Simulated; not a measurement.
# Rb: what changed settings do, part 2 of 2

Aim: change settings of a sound input for Rb at random, sound and unsound, see how each run ends, and step back from each failure until it runs.

DFT PBE, scalar-relativistic, plane waves, PAW for the reference; the trials change it, as their inputs show. Earlier steps stand in the parts before.

These settings were drawn at random to show what each does; none of the numbers is a converged property of the crystal.

The input of step 2, to which the differences refer:

```yaml
crystal:
  lattice:
    - [0.0, 3.63988467, 3.63988467]
    - [3.63988467, 0.0, 3.63988467]
    - [3.63988467, 3.63988467, 0.0]
  atoms:
    - { symbol: Rb, position: [0.0, 0.0, 0.0] }
basis:
  ecutwfc: 420
kpoints:
  mp_grid: { grid: [4, 4, 4] }
hamiltonian:
  xc: pbe
scf:
  occupations: { method: gaussian, width: 0.1 }
output:
  forces: true
  stress: true
  eigenvalues: true
```

### Step 11. Trial 7

This is Rb in the fcc structure; at room conditions it is bcc.

input.yaml: that of step 2 with these lines changed.

```diff
@@ -12,5 +12,6 @@
 hamiltonian:
-  xc: pbe
+  xc: lda
 scf:
-  occupations: { method: gaussian, width: 0.1 }
+  occupations: { method: cold, width: 0.026 }
+  max_iter: 40
 output:
```

Started as:

```bash
$ dft run input.yaml --threads 1 --pin off --max-ram 1331MiB --backend cpu --events-out ev --progress --plain --runs-dir out
```

The program printed, shortened:

```text
Warning: RAYON_NUM_THREADS=1 ignored (pool sized by the plan → 1); use --threads N
[...]
Pseudopotentials: kind: paw
Pseudopotential: Rb, paw, valence charge 9, recommended cutoff 420 eV (normal), Rb.paw
Functional definition: SPW92
[...]
Crystal: 1 atoms, lattice volume = 96.448 Å³
Basis set: ecut = 420 eV, 1893 PW (Γ)
Bands: 9, of which v1, the nominal top of the filled ones, is band 5 counted from 1 (4 counted from 0)
Symmetry: 48 space group operations
Space group: Fm-3m (ITA 225), of the structure as read, at distance tolerance 4.6e-5 Å
k-points: 8 of 64
[...]
SCF iter   1: F=—  HF=-3170.672193 eV  |F-HF|=—  |Δ(HF+E_count)|=         —  Δρ=2.65e-3  dr2=3.82e-3  ethr=1.77e-3  ⟨swp⟩=6.2  Hψ=581  notcnv=0
[...]
SCF iter   5: F=-3170.673225 eV  HF=-3170.673225 eV  |F-HF|=3.39e-9  |Δ(HF+E_count)|=   5.69e-9  S|Δr|=    0.00e0  Δρ=2.39e-6  dr2=6.73e-9  ethr=5.38e-10  ⟨swp⟩=3.0  Hψ=270  notcnv=0
[...]
SCF converged after 5 iterations
Stability not checked: this state was not tested for a lower state beside it, because cold or Methfessel-Paxton smearing, or corrected tetrahedra, fill the levels in a way that the test cannot read (fill_not_monotonic; see scf.lower_state_search)
Free energy (F): -3170.673225 eV
[...]
E sigma→0 (E₀):  -3170.672910 eV
Entropy (-TS):   -0.000945 eV (-0.945 meV/atom)
Fermi energy:    1.700678 eV
[...]
--- Forces (eV/Å), atoms counted from 1 ---
  atom   1  Rb     0.00000000    -0.00000000    -0.00000000
[...]
--- Stress (GPa, compression-positive) ---
       -0.489929       0.000000      -0.000000
       -0.000000      -0.489929       0.000000
        0.000000      -0.000000      -0.489929
  P = ⅓ Tr σ = -0.4899 GPa (-4.899 kbar)
--- Band table (eV; the first three rows and the last of 8) ---
  k-point 0: bands = ["-27.3911", "-11.4304", "-11.4304", "-11.4304", "-0.4080", "4.9679", "4.9679", "4.9679", "6.2207"]
[...]
```

Wall time 2 s (1 thread of an x86-64 CPU, shared host); peak memory 0.28 GiB.

The run converges in 5 SCF iterations on 8 irreducible k-points: pressure -0.49 GPa, no gap on the mesh.

### Step 12. Trial 8

input.yaml: that of step 2 with these lines changed.

```diff
@@ -8,3 +8,4 @@
 basis:
-  ecutwfc: 420
+  ecutwfc: 300
+  ecutrho_ratio: 10
 kpoints:
@@ -14,3 +15,3 @@
 scf:
-  occupations: { method: gaussian, width: 0.1 }
+  occupations: { method: gaussian, width: "0.02 Ry" }
 output:
@@ -19 +20,5 @@
   eigenvalues: true
+relax:
+  adjacent_minimum: "off"
+  f_tol: 0.007
+  max_steps: 10
```

Started as:

```bash
$ dft run input.yaml --threads 1 --pin off --max-ram 1331MiB --backend cpu --events-out ev --progress --plain --runs-dir out
```

The program printed, shortened:

```text
Warning: basis.ecutwfc = 300 eV is below the records' recommended 420 eV, and the density's cutoff is lower with it unless basis.ecutrho_ratio is high enough to keep the records' density cutoff: compare with a run at a higher cutoff
Warning: output.stress: scf.convergence.dr2_threshold = 1e-7 eV (the SCF's general default) is looser than the 1e-10 eV advised for a printed stress (1e-10 eV for each atom of the cell: 1). What an SCF threshold leaves in a stress goes as its square root, and in the free energy as the [...]
Warning: RAYON_NUM_THREADS=1 ignored (pool sized by the plan → 1); use --threads N
[...]
Pseudopotentials: kind: paw
Pseudopotential: Rb, paw, valence charge 9, recommended cutoff 420 eV (normal), Rb.paw
Functional definition: PBE
[...]
Crystal: 1 atoms, lattice volume = 96.448 Å³
Basis set: ecut = 300 eV, 1139 PW (Γ), exchange–correlation on 96×96×96 points (8 copies of the dense FFT grid, shifted against one another)
Bands: 9, of which v1, the nominal top of the filled ones, is band 5 counted from 1 (4 counted from 0)
Symmetry: 48 space group operations
[...]
SCF iter   6: F=-3267.330840 eV  HF=-3267.330840 eV  |F-HF|=1.57e-10  |Δ(HF+E_count)|=   3.11e-8  Δρ=6.09e-7  dr2=4.73e-10  ethr=8.71e-10  ⟨swp⟩=3.4  Hψ=316  notcnv=0
[...]
relax step   1: F+E_penalty+E_count = -3267.33083958 eV  Δ(F+E_penalty+E_count) = +0.000e0 eV  max|allowed force component| = 0.000e0 eV/Å  Δτ_max = 0.0000 Å  (6 SCF iters, accepted)
SCF converged after 6 iterations
Free energy (F): -3267.330840 eV
[...]
E sigma→0 (E₀):  -3267.304497 eV
Entropy (-TS):   -0.052685 eV (-52.685 meV/atom)
Fermi energy:    1.752569 eV
[...]
--- Forces (eV/Å), atoms counted from 1 ---
  atom   1  Rb     0.00000000     0.00000000    -0.00000000
[...]
--- Stress (GPa, compression-positive) ---
       -0.080381       0.000000       0.000000
        0.000000      -0.080381      -0.000000
        0.000000       0.000000      -0.080381
  P = ⅓ Tr σ = -0.0804 GPa (-0.804 kbar)
--- Band table (eV; the first three rows and the last of 8) ---
  k-point 0: bands = ["-27.2162", "-11.2651", "-11.2651", "-11.2651", "-0.1879", "5.2493", "5.2493", "5.2493", "6.5292"]
[...]
--- Relaxed structure (1 steps of the walk, 1 accepted, 0 SCFs on fresh bases) ---
  F+E_penalty+E_count = -3267.33083958 eV   max|allowed force component| = 0.000e0 eV/Å
  atoms:
    - { symbol: Rb, position: [0.0, 0.0, 0.0] }
```

Run time: 4.4 s. Hardware: 1 thread of an x86-64 CPU, shared host; peak memory 0.36 GiB.

The relaxation ends after 1 steps and 6 SCF iterations, 0.00 meV per atom under its start, at 96.45 Å³/atom: energy 8.68 meV per atom below the reference, pressure -0.08 GPa, no gap on the mesh. It warns that the cutoff lies under the recommended one.

### Step 13. The trials side by side

The summary covers parts 1 to 2.

| trial | keys drawn | first outcome | set back | last run, energy against the reference (per atom) | its CPU time |
| --- | --- | --- | --- | --- | --- |
| 1 | the wavefunction cutoff, the k-points, the mixing | converged | none | -1.07 eV | 0.64 s |
| 2 | the structure, the charge, the wavefunction cutoff | refused | the charge | 43.6 meV | 1.4 s |
| 3 | the wavefunction cutoff, the SCF limits, the k-points, the mixing, the occupations, the spin settings, the task | converged | none | -1.12 eV | 0.86 s |
| 4 | the SCF limits, the mixing, the occupations | converged | none | -8.93 meV | 1.6 s |
| 5 | the wavefunction cutoff, the k-points, the mixing, the potentials | refused | the potentials | 264 meV | 1.1 s |
| 6 | the k-points, the mixing | converged | none | -481 meV | 1.5 s |
| 7 | the SCF limits, the occupations, the functional | converged | none | n/a | 1.3 s |
| 8 | the wavefunction cutoff, the occupations, the density cutoff, the task | converged | none | -8.68 meV | 2.1 s |

Of the 8 drawn inputs in this table 6 converged at once. Energies (at zero smearing) are compared only where functional, U, dispersion, potentials, charge, fields and number of atoms are the reference's. These settings were drawn at random to show what each does; none of the numbers is a converged property of the crystal.
